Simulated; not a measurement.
# SnO2: a test of stability by relaxation, part 3 of 4

Aim: for SnO2, break the symmetry and see whether a relaxation comes back and disturb the structure and relax it again.

DFT LDA, scalar-relativistic, plane waves, PAW.

### 5 Relaxing from there

File input.yaml:

```yaml
crystal:
  lattice:
    - [-0.4298250704, 3.5007675231, 4.6702874244]
    - [3.8900546293, -0.4351952253, 4.6756575793]
    - [3.9405102233, 3.556593272, -0.4856508193]
  atoms:
    - { symbol: Sn, position: [0.1159767925, 0.1157904242, 0.6300628749] }
    - { symbol: Sn, position: [0.6247706108, 0.1297862948, 0.1108851188] }
    - { symbol: Sn, position: [0.1226526216, 0.6201931762, 0.1279915127] }
    - { symbol: Sn, position: [0.1222117159, 0.1421524846, 0.1204785223] }
    - { symbol: O, position: [0.8892185114, 0.888630184, 0.8965343566] }
    - { symbol: O, position: [0.8867941863, 0.331046379, 0.8925158284] }
    - { symbol: O, position: [0.8964350066, 0.9076834495, 0.3278506346] }
    - { symbol: O, position: [0.3184308715, 0.9040556893, 0.8856289865] }
    - { symbol: O, position: [0.9253211257, 0.3509741029, 0.3640793478] }
    - { symbol: O, position: [0.3769416685, 0.3384912281, 0.9292090973] }
    - { symbol: O, position: [0.3471945445, 0.9275387359, 0.3626308553] }
    - { symbol: O, position: [0.3740523447, 0.3436578515, 0.3521328648] }
basis:
  ecutwfc: 420
kpoints:
  mp_grid: { grid: [4, 4, 4] }
hamiltonian:
  xc: lda
scf:
  occupations: { method: gaussian, width: 0.05 }
output:
  forces: true
  stress: true
  eigenvalues: true
  write_density: true
  write_potential: true
  elf: true
  volumetric_format: npy
relax:
  adjacent_minimum: "off"
  f_tol: 0.01
  max_steps: 80
  cell: { stress_tol: 0.1 }
```

Launch:

```
dft run input.yaml --threads 2 --pin off --max-ram 5120MiB --backend cpu --events-out ev --progress --plain --runs-dir out
```

What it wrote:

```text
Warning: RAYON_NUM_THREADS=2 ignored (pool sized by the plan → 2); use --threads N
Engine: dft, x86_64-unknown-linux-gnu
Pseudopotentials: kind: paw
Pseudopotential: Sn, paw, valence charge 14, recommended cutoff 420 eV (normal), Sn.paw
Pseudopotential: O, paw, valence charge 6, recommended cutoff 420 eV (normal), O.paw
Functional definition: SPW92
  exchange = slater_x
  correlation = pw_c
Crystal: 12 atoms, lattice volume = 150.794 Å³
Basis set: ecut = 420 eV, 2957 PW (Γ)
Bands: 64, of which v1, the nominal top of the filled ones, is band 52 counted from 1 (51 counted from 0)
Symmetry: 1 space group operations
Space group: P1 (ITA 1), of the structure as read, at distance tolerance 5.3e-5 Å
k-points: 36 of 64 (time reversal used)
Non-local potential: Sn, projectors of the file, l = 0: 2, l = 1: 2, l = 2: 2, l = 3: 2
Non-local potential: O, projectors of the file, l = 0: 2, l = 1: 2, l = 2: 1
PAW form: soft (Blöchl's): semilocal exchange-correlation on the pseudo side does not see the compensation charge
PAW frozen core: Sn, regenerated for the run's functional, and the local potential with it (the file was generated under x = pbe(κ = 0.804, μ = 0.2195149727645171), c = pbe(β = 0.06672455060314922))
PAW frozen core: O, regenerated for the run's functional, and the local potential with it (the file was generated under x = pbe(κ = 0.804, μ = 0.2195149727645171), c = pbe(β = 0.06672455060314922))
PAW one-centre angular grid: Sn, 590 points (default); XC on 64 Gauss nodes
PAW one-centre angular grid: O, 110 points (default); XC on 64 Gauss nodes
Initial density: superposition of atomic densities (neutral atoms: chi_scale 0, normalization atom), corrected by the library's trained network
Initial wavefunctions: pseudopotential atomic-orbital guess
Functional: x = slater, c = lda
SCF iter   1: F=—  HF=-27945.249574 eV  |F-HF|=—  |Δ(HF+E_count)|=         —  Δρ=1.75e-2  dr2=3.46e-1  ethr=1.77e-3  ⟨swp⟩=6.6  Hψ=10682  notcnv=0  defer=81
preconditioner: auto → Resta (q_TF=auto, 2.564 Å⁻¹)  ε∞=3.4  [insulator: Δε(μ)=2.135 eV  Ē_g=19.825 eV  σ=0.050 eV  W_gap=1.00  n_scr=46 (ndim 8)  ℏωp=30.8 eV  f_vac=0.173  D(μ)=0.00/eV (n_scr^D=0)  ε∞_Penn≈3.4]
SCF iter   2: F=—  HF=-27945.145783 eV  |F-HF|=—  |Δ(HF+E_count)|=   1.04e-1  Δρ=5.16e-3  dr2=2.03e-2  ethr=3.33e-4  ⟨swp⟩=2.4  Hψ=3889  notcnv=0  defer=152
SCF iter   3: F=—  HF=-27945.139326 eV  |F-HF|=—  |Δ(HF+E_count)|=   6.46e-3  Δρ=1.94e-3  dr2=4.44e-3  ethr=1.95e-5  ⟨swp⟩=2.0  Hψ=4144  notcnv=0  defer=152
SCF iter   4: F=—  HF=-27945.137976 eV  |F-HF|=—  |Δ(HF+E_count)|=   1.35e-3  Δρ=6.01e-4  dr2=4.98e-4  ethr=4.27e-6  ⟨swp⟩=2.0  Hψ=2852  notcnv=0  defer=152
SCF iter   5: F=—  HF=-27945.137911 eV  |F-HF|=—  |Δ(HF+E_count)|=   6.46e-5  Δρ=2.97e-4  dr2=1.40e-4  ethr=4.79e-7  ⟨swp⟩=2.0  Hψ=3121  notcnv=0  defer=152
SCF iter   6: F=—  HF=-27945.137896 eV  |F-HF|=—  |Δ(HF+E_count)|=   1.57e-5  Δρ=9.45e-5  dr2=1.81e-5  ethr=1.35e-7  ⟨swp⟩=2.0  Hψ=2951  notcnv=0  defer=152
SCF iter   7: F=—  HF=-27945.137905 eV  |F-HF|=—  |Δ(HF+E_count)|=   9.53e-6  Δρ=6.82e-5  dr2=5.86e-6  ethr=1.74e-8  ⟨swp⟩=2.0  Hψ=3028  notcnv=0  defer=152
SCF iter   8: F=—  HF=-27945.137904 eV  |F-HF|=—  |Δ(HF+E_count)|=   1.02e-6  Δρ=1.44e-5  dr2=2.59e-7  ethr=5.63e-9  ⟨swp⟩=2.0  Hψ=3068  notcnv=0  defer=152
SCF iter   9: F=-27945.137904 eV  HF=-27945.137904 eV  |F-HF|=1.74e-8  |Δ(HF+E_count)|=   1.15e-7  Δρ=5.76e-6  dr2=4.90e-8  ethr=9.62e-11  ⟨swp⟩=20.9  Hψ=20108  notcnv=0
SCF 1 converged in 9 iterations: F = -27945.137904 eV  dr2 = 4.90e-8
relax step   1: F+E_penalty+E_count = -27945.13790419 eV  Δ(F+E_penalty+E_count) = +0.000e0 eV  max|allowed force component| = 1.786e1 eV/Å  Δτ_max = 0.0000 Å  P = +63.211 GPa  Ω = 150.794 Å³  (9 SCF iters, dr2 threshold 1.00e-7 eV, accepted)
[... from here on, the SCF cycles and remarks between the steps are left out ...]
relax step   2: F+E_penalty+E_count = -27953.07221833 eV  Δ(F+E_penalty+E_count) = -7.934e0 eV  max|allowed force component| = 5.354e0 eV/Å  Δτ_max = 0.0929 Å  P = +21.637 GPa  Ω = 162.056 Å³  energy of the carried Pulay correction = -8.505e-2 eV  (8 SCF iters, dr2 threshold 1.20e-6 eV, accepted)
relax step   3: F+E_penalty+E_count = -27955.51285032 eV  Δ(F+E_penalty+E_count) = -2.441e0 eV  max|allowed force component| = 2.314e0 eV/Å  Δτ_max = 0.0568 Å  P = +7.074 GPa  Ω = 167.511 Å³  energy of the carried Pulay correction = -1.241e-1 eV  (8 SCF iters, dr2 threshold 1.20e-6 eV, accepted)
relax step   4: F+E_penalty+E_count = -27956.57577890 eV  Δ(F+E_penalty+E_count) = -1.063e0 eV  max|allowed force component| = 7.203e-1 eV/Å  Δτ_max = 0.0389 Å  P = +0.991 GPa  Ω = 169.011 Å³  energy of the carried Pulay correction = -1.346e-1 eV  (8 SCF iters, dr2 threshold 1.20e-6 eV, accepted)
relax step   5: F+E_penalty+E_count = -27956.80341739 eV  Δ(F+E_penalty+E_count) = -2.276e-1 eV  max|allowed force component| = 5.041e-2 eV/Å  Δτ_max = 0.0843 Å  P = -0.471 GPa  Ω = 168.696 Å³  energy of the carried Pulay correction = -1.324e-1 eV  (8 SCF iters, dr2 threshold 1.20e-6 eV, accepted)
relax step   6: F+E_penalty+E_count = -27956.80957083 eV  Δ(F+E_penalty+E_count) = -6.153e-3 eV  max|allowed force component| = 1.788e-2 eV/Å  Δτ_max = 0.0095 Å  P = +0.021 GPa  Ω = 168.216 Å³  energy of the carried Pulay correction = -1.290e-1 eV  (6 SCF iters, dr2 threshold 1.20e-6 eV, accepted)
relax step   7: F+E_penalty+E_count = -27956.81029482 eV  Δ(F+E_penalty+E_count) = -7.240e-4 eV  max|allowed force component| = 2.080e-3 eV/Å  Δτ_max = 0.0025 Å  P = -0.016 GPa  Ω = 168.128 Å³  energy of the carried Pulay correction = -1.284e-1 eV  (6 SCF iters, dr2 threshold 2.00e-8 eV, accepted)
relax step   8: F+E_penalty+E_count = -27957.40006637 eV  Δ(F+E_penalty+E_count) = -5.898e-1 eV  max|allowed force component| = 2.765e-2 eV/Å  Δτ_max = 0.0000 Å  P = +3.324 GPa  Ω = 168.128 Å³  stress off target by 7.57e0 GPa  SCF on the basis re-selected at this cell (its energy is not comparable with the rows above)  (9 SCF iters)
relax step   9: F+E_penalty+E_count = -27957.54399823 eV  Δ(F+E_penalty+E_count) = -1.439e-1 eV  max|allowed force component| = 1.410e-2 eV/Å  Δτ_max = 0.0410 Å  P = +1.087 GPa  Ω = 171.913 Å³  energy of the carried Pulay correction = -2.389e-2 eV  (7 SCF iters, dr2 threshold 1.20e-6 eV, accepted)
relax step  10: F+E_penalty+E_count = -27957.54403232 eV  Δ(F+E_penalty+E_count) = -3.409e-5 eV  max|allowed force component| = 4.063e-2 eV/Å  Δτ_max = 0.0195 Å  P = -0.476 GPa  Ω = 173.970 Å³  energy of the carried Pulay correction = -3.848e-2 eV  (6 SCF iters, dr2 threshold 1.20e-6 eV, accepted)
relax step  11: F+E_penalty+E_count = -27957.54730531 eV  Δ(F+E_penalty+E_count) = -3.273e-3 eV  max|allowed force component| = 2.657e-3 eV/Å  Δτ_max = 0.0032 Å  P = -0.003 GPa  Ω = 173.710 Å³  energy of the carried Pulay correction = -3.651e-2 eV  (5 SCF iters, dr2 threshold 1.20e-6 eV, accepted)
relax step  12: F+E_penalty+E_count = -27957.60067967 eV  Δ(F+E_penalty+E_count) = -5.337e-2 eV  max|allowed force component| = 8.652e-3 eV/Å  Δτ_max = 0.0000 Å  P = +0.150 GPa  Ω = 173.710 Å³  stress off target by 6.92e-1 GPa  SCF on the basis re-selected at this cell (its energy is not comparable with the rows above)  (7 SCF iters)
relax step  13: F+E_penalty+E_count = -27957.60182548 eV  Δ(F+E_penalty+E_count) = -1.146e-3 eV  max|allowed force component| = 1.563e-3 eV/Å  Δτ_max = 0.0073 Å  P = +0.008 GPa  Ω = 173.936 Å³  energy of the carried Pulay correction = -1.320e-3 eV  (5 SCF iters, dr2 threshold 1.20e-6 eV, accepted)
relax step  14: F+E_penalty+E_count = -27957.60355023 eV  Δ(F+E_penalty+E_count) = -1.725e-3 eV  max|allowed force component| = 1.340e-3 eV/Å  Δτ_max = 0.0000 Å  P = +0.012 GPa  Ω = 173.936 Å³  stress off target by 1.14e-1 GPa  SCF on the basis re-selected at this cell (its energy is not comparable with the rows above)  (6 SCF iters)
relax step  15: F+E_penalty+E_count = -27957.60354918 eV  Δ(F+E_penalty+E_count) = +1.044e-6 eV  max|allowed force component| = 3.169e-3 eV/Å  Δτ_max = 0.0027 Å  P = +0.002 GPa  Ω = 173.956 Å³  energy of the carried Pulay correction = -1.184e-4 eV  (5 SCF iters, dr2 threshold 3.24e-8 eV, accepted)
relax step  16: F+E_penalty+E_count = -27957.60391243 eV  Δ(F+E_penalty+E_count) = -3.632e-4 eV  max|allowed force component| = 3.196e-3 eV/Å  Δτ_max = 0.0000 Å  P = +0.002 GPa  Ω = 173.956 Å³  stress off target by 3.53e-2 GPa  SCF on the basis re-selected at this cell (its energy is not comparable with the rows above)  (5 SCF iters)
basis re-selected at this cell: Δ(F+E_penalty+E_count) = -3.632e-4 eV, ΔP = +0.000 GPa vs the last step (what re-selecting the basis moved, of the pressure what is left beyond the Pulay correction that the steps carried, after the strain that the cell walked since its last selection, with what the two solves' SCF thresholds leave and, on support functions, any second-order correction that the steps lacked; it is no measure of the basis error at this ecutwfc). This SCF's stress stands 3.53e-2 GPa from its target on what of the cell is left free (relax.cell.stress_tol is 1.00e-1 GPa) and its largest allowed force component is 3.20e-3 eV/Å (relax.f_tol is 1.00e-2 eV/Å): within both
SCF converged after 5 iterations
Free energy (F): -27957.603912 eV
Harris-Foulkes:  -27957.603912 eV  (|F-HF|=1.53e-10)
Internal energy: -27957.603912 eV  (E = F + TS)
E sigma→0 (E₀):  -27957.603912 eV
Fermi energy:    6.564363 eV
--- Per-component energies (eV) ---
  E_band       = -587.532996
  E_kinetic    = 2156.321972
  E_local      = -8837.456265  (includes V_loc(G=0)·N_el)
  E_nonlocal   = 299.284700
  E_hartree    = 4350.892944
  E_xc         = -2085.045014
  E_vxc        = -1129.625958  (∫ρ·V_xc dr)
  E_paw        = -17197.026707  (= ΣΔE_a)
  E_vpaw       = -1777.863088  (= ΣTr[D̂ρ^β])
  E_aug_tail   = 0.019615  (compensation charges beyond the density's cutoff)
  E_ewald      = -6647.070123
  E_core_change = 2.474965  (= ΣΔE_core)
  E_smearing   = -0.000000  (= −TS)
  E_closure    = 0.000000  (closes the sum)
  Σ components = -27957.603912   (vs F -27957.603912, Δ=0.00e0)
--- Forces (eV/Å), atoms counted from 1 ---
  atom   1  Sn    -0.00005027     0.00019149     0.00010796
  atom   2  Sn     0.00015724     0.00012419     0.00019065
  atom   3  Sn     0.00017997    -0.00010869    -0.00016077
  atom   4  Sn    -0.00015297     0.00023350    -0.00021908
  atom   5  O     -0.00079050    -0.00318392     0.00062182
  atom   6  O     -0.00037932    -0.00195994    -0.00305013
  atom   7  O     -0.00008387     0.00198932     0.00206802
  atom   8  O      0.00049488     0.00184580    -0.00271869
  atom   9  O     -0.00052265    -0.00205986     0.00260084
  atom  10  O     -0.00001532    -0.00213991    -0.00175778
  atom  11  O      0.00042997     0.00187518     0.00303441
  atom  12  O      0.00073526     0.00319603    -0.00071419
  max |Σ_I F_I| component: 3.19e-6 eV/Å
--- Stress (GPa, compression-positive) ---
       -0.000558       0.001048       0.000351
        0.001048       0.035256       0.000823
        0.000351       0.000823      -0.027420
  P = ⅓ Tr σ = 0.0024 GPa (0.024 kbar)
--- Band table (eV; the first three rows and the last of 36) ---
  k-point 0: bands = ["-15.0858", "-15.0853", "-15.0852", "-14.5267", "-14.2092", "-14.2090", "-14.0184", "-14.0183", "-14.0183", "-14.0080", "-14.0080", "-14.0079", "-13.9380", "-13.9379", "-13.8120", "-13.8120", "-13.8118", "-13.7624", "-13.7624", "-13.7622", "-12.4885", "-11.5289", "-10.8452", "-10.8448", "-10.8443", "-9.0807", "-9.0797", "-9.0783", "-1.0305", "-1.0295", "-1.0286", "0.5084", "0.5089", "1.2976", "1.5363", "2.9063", "2.9064", "2.9071", "3.1707", "3.1717", "3.1732", "4.7143", "4.7153", "5.0524", "5.0528", "5.0530", "5.0965", "5.0967", "5.0968", "5.5312", "5.5315", "5.5320", "7.5958", "11.1376", "11.1379", "11.1384", "11.5557", "11.5557", "11.5565", "14.6593", "16.2135", "16.2155", "16.4070", "16.9010"]
[... 3 lines left out ...]
--- Relaxed structure (12 steps of the walk, 12 accepted, 4 SCFs on fresh bases) ---
  F+E_penalty+E_count = -27957.60391243 eV   max|allowed force component| = 3.196e-3 eV/Å   (the final SCF, on the basis selected at the relaxed cell)
  cell:  # Å, volume = 173.9564 Å³
    - [-4.522552752683762e-6, 4.430036883312422, 4.431200479318055]
    - [4.430812511366003, 5.267303205808149e-5, 4.431229951606112]
    - [4.430772125717865, 4.4300187708462175, -4.357105852331733e-5]
  atoms:
    - { symbol: Sn, position: [0.12499247639356253, 0.1250068813401743, 0.6249993435486461] }
    - { symbol: Sn, position: [0.6249993046635522, 0.1249714097238771, 0.1250067594871737] }
    - { symbol: Sn, position: [0.12502934690719245, 0.6250004072553222, 0.1249924630745265] }
    - { symbol: Sn, position: [0.12497780529962586, 0.12502293567593112, 0.12499889674033751] }
    - { symbol: O, position: [0.8907132453866224, 0.8906910283412964, 0.890702942951467] }
    - { symbol: O, position: [0.890683926198678, 0.32794083871053337, 0.8906832405794629] }
    - { symbol: O, position: [0.8906958193614418, 0.8906815380334017, 0.32792614041623147] }
    - { symbol: O, position: [0.3279403523026506, 0.8907146915096217, 0.8906796910188843] }
    - { symbol: O, position: [0.9220619948312276, 0.35932143013729134, 0.35931191579598976] }
    - { symbol: O, position: [0.35931024538639666, 0.35930768070042884, 0.9220774236968813] }
    - { symbol: O, position: [0.35928090403117285, 0.922058022917427, 0.35932507010593384] }
    - { symbol: O, position: [0.3593145792378776, 0.35928313565469566, 0.3592961125844666] }
```

It took 4.7 min on 2 threads of Intel Xeon Platinum 8488C (Sapphire Rapids), shared host; peak memory 0.68 GiB.

The steps of the relaxation:

```
step  E - E(step 1) (eV/cell)  largest force component (eV/Å)  pressure (GPa)  volume (Å³)
   1                   0.0000                         17.8643           63.21       150.79
   2                  -7.9343                          5.3537           21.64       162.06
   3                 -10.3749                          2.3144            7.07       167.51
   4                 -11.4379                          0.7203            0.99       169.01
   5                 -11.6655                          0.0504           -0.47       168.70
   6                 -11.6717                          0.0179            0.02       168.22
   7                 -11.6724                          0.0021           -0.02       168.13
   8                 -12.2622                          0.0276            3.32       168.13
   9                 -12.4061                          0.0141            1.09       171.91
  10                 -12.4061                          0.0406           -0.48       173.97
  11                 -12.4094                          0.0027            0.00       173.71
  12                 -12.4628                          0.0087            0.15       173.71
  13                 -12.4639                          0.0016            0.01       173.94
  14                 -12.4656                          0.0013            0.01       173.94
  15                 -12.4656                          0.0032            0.00       173.96
  16                 -12.4660                          0.0032            0.00       173.96
```

Step 1 is the start. Steps 8, 12, 14, 16 each repeat the geometry before them on a plane-wave basis chosen anew, so the energy can jump there without any move.

|  | before | after | change |
| --- | --- | --- | --- |
| a (Å) | 5.852 | 6.266 | +7.1 % |
| b (Å) | 6.098 | 6.266 | +2.8 % |
| c (Å) | 5.330 | 6.266 | +17.5 % |
| α (°) | 69.26 | 60.00 | -13.4 % |
| β (°) | 74.21 | 60.01 | -19.1 % |
| γ (°) | 58.51 | 59.99 | +2.5 % |
| volume (Å³/atom) | 12.57 | 14.50 | +15.4 % |
| shortest distance (Å) | 1.620 | 2.085 | +28.7 % |
| space group (0.01 Å) | P1 | Fd-3m | changed |

Density in a lattice plane of the grid's cell (edges 6.27 and 6.27 Å, at 0.125 of the third edge), which holds Sn.

Ten even steps from ' ' (0.01 e/Å³) to '@' (14.62 e/Å³):
```
                                                
                                                
                                                
                                                
  ....                                          
..--++==::                                      
..==%%@@**::                                    
  ::**@@%%==..                                  
    ::==++--..                                  
        ....                                    
                                                
                                                
                                                
                                                
  ....                    ....                  
..--++==::              ..--++==::              
..==%%@@**::            ..==%%@@**::            
  ::**@@%%==..            ::**@@%%==..          
    ::==++--..              ::==++--..          
        ....                    ....            
```
Columns run along the first of these edges and rows up along the second, over one cell in 24 and 20 even steps from the bottom left corner. Atoms in the plane (fractional): Sn at (0.12, 0.62), Sn at (0.62, 0.13), Sn at (0.12, 0.12).

ELF in the same plane.

Ten even steps from ' ' (0.00) to '@' (0.35):
```
@@**====++****++====++**++====++++**++====++%%@@
%%**==--========--::::--==--::::--======----++##
++++==----++++++--..............::--++++==----==
++++++====++****==::            ..::==****======
**====****==++++==::..            ..::==++++==**
++..  ..--**++==--::..              ..::--====**
++..      --**==--..                    ..::--**
**--      ..++**--::..                    ..--==
++**--..  ..++**====--::..              ..::--==
++==****====****==++++==::..            ..::==++
**++====++++++======****==::..            ::==**
++++----==++++==----==++++--::..............--++
======--==**%%##++----======--::::--==--::::--==
****++====**@@@@%%++====++**++++====++**++====++
**++++****++##%%%%##++****++++****==++****++==**
++..  ..--++++++++++++**==..  ..==**++========**
++..      --**==----==++++..      --**==----==++
**--      ..++++==----==**--      ..++++==----==
++++--..  ..++**========++**==..  ..==**++++++++
##++****++++****==++****++==****++++****++##%%%%
```
Columns run along the first of these edges and rows up along the second, over one cell in 24 and 20 even steps from the bottom left corner. Atoms in the plane (fractional): Sn at (0.12, 0.62), Sn at (0.62, 0.13), Sn at (0.12, 0.12).

Both are smooth fields of the valence electrons: close to the nuclei they are not physical.

Maxima of ELF outside the ion cores: 0.88 beside O, off the lines to its neighbours, 0.6 Å from O.

### 6 The disturbance

All atoms moved at random, sigma 0.15 Å a component. Displacements in the unstrained cell, with the mean shift removed:

```
atom  ux (Å)  uy (Å)  uz (Å)
 Sn1   0.113  -0.149  -0.014
 Sn2  -0.112   0.005  -0.160
 Sn3  -0.097   0.089   0.201
 Sn4  -0.050   0.143   0.045
  O5  -0.117  -0.132  -0.119
  O6  -0.245   0.110   0.125
  O7  -0.048  -0.063  -0.202
  O8   0.097  -0.073   0.061
  O9   0.107   0.185  -0.103
 O10   0.144   0.073   0.071
 O11   0.280  -0.015  -0.038
 O12  -0.072  -0.172   0.131
```

### 7 Single point of the disturbed structure

File input.yaml:

```yaml
crystal:
  lattice:
    - [0.0, 4.4306881221, 4.4306881221]
    - [4.4306881221, 0.0, 4.4306881221]
    - [4.4306881221, 4.4306881221, 0.0]
  atoms:
    - { symbol: Sn, position: [0.0938642695, 0.1529846145, 0.62240784] }
    - { symbol: Sn, position: [0.6201170729, 0.0938024173, 0.1310284334] }
    - { symbol: Sn, position: [0.1687449894, 0.626664194, 0.1013407165] }
    - { symbol: Sn, position: [0.1519026301, 0.1082402341, 0.1304564903] }
    - { symbol: O, position: [0.875483874, 0.8790131762, 0.8760384034] }
    - { symbol: O, position: [0.9449076153, 0.3020055936, 0.8612072107] }
    - { symbol: O, position: [0.8662271112, 0.869499576, 0.3382599534] }
    - { symbol: O, position: [0.315585663, 0.9168617948, 0.8865116896] }
    - { symbol: O, position: [0.9192969926, 0.3389240248, 0.4037642262] }
    - { symbol: O, position: [0.3592922293, 0.3754234633, 0.9384983204] }
    - { symbol: O, position: [0.3217320727, 0.9511836163, 0.3934300426] }
    - { symbol: O, position: [0.3628454799, 0.3853972951, 0.3170566735] }
basis:
  ecutwfc: 420
kpoints:
  mp_grid: { grid: [4, 4, 4] }
hamiltonian:
  xc: lda
scf:
  occupations: { method: gaussian, width: 0.05 }
output:
  forces: true
  stress: true
  eigenvalues: true
```

Launch:

```
dft run input.yaml --threads 2 --pin off --max-ram 5120MiB --backend cpu --events-out ev --progress --plain --runs-dir out
```

What it wrote (excerpt; [...] marks lines left out):

```text
Warning: RAYON_NUM_THREADS=2 ignored (pool sized by the plan → 2); use --threads N
[...]
[... 4 set-up lines as earlier in the session ...]
[...]
Crystal: 12 atoms, lattice volume = 173.958 Å³
Basis set: ecut = 420 eV, 3479 PW (Γ)
[...]
  atom   5  O      1.11194044     1.26219496     0.62490634
  atom   6  O      8.23368549     1.21577312    -0.99631418
  atom   7  O     -0.51560536     0.42674227     1.68753734
  atom   8  O     -1.77392251     1.48821606     0.44772855
[...]
--- Stress (GPa, compression-positive) ---
       20.988741       1.415025       1.847730
        1.415025      24.286439      -0.705184
        1.847729      -0.705184      -2.446869
  P = ⅓ Tr σ = 14.2761 GPa (142.761 kbar)
--- Band table (eV; the first three rows and the last of 36) ---
[...]
```

Wall time 13 s (2 threads of Intel Xeon Platinum 8488C (Sapphire Rapids), shared host); peak memory 0.63 GiB.

(Continued in part 4 of 4.)
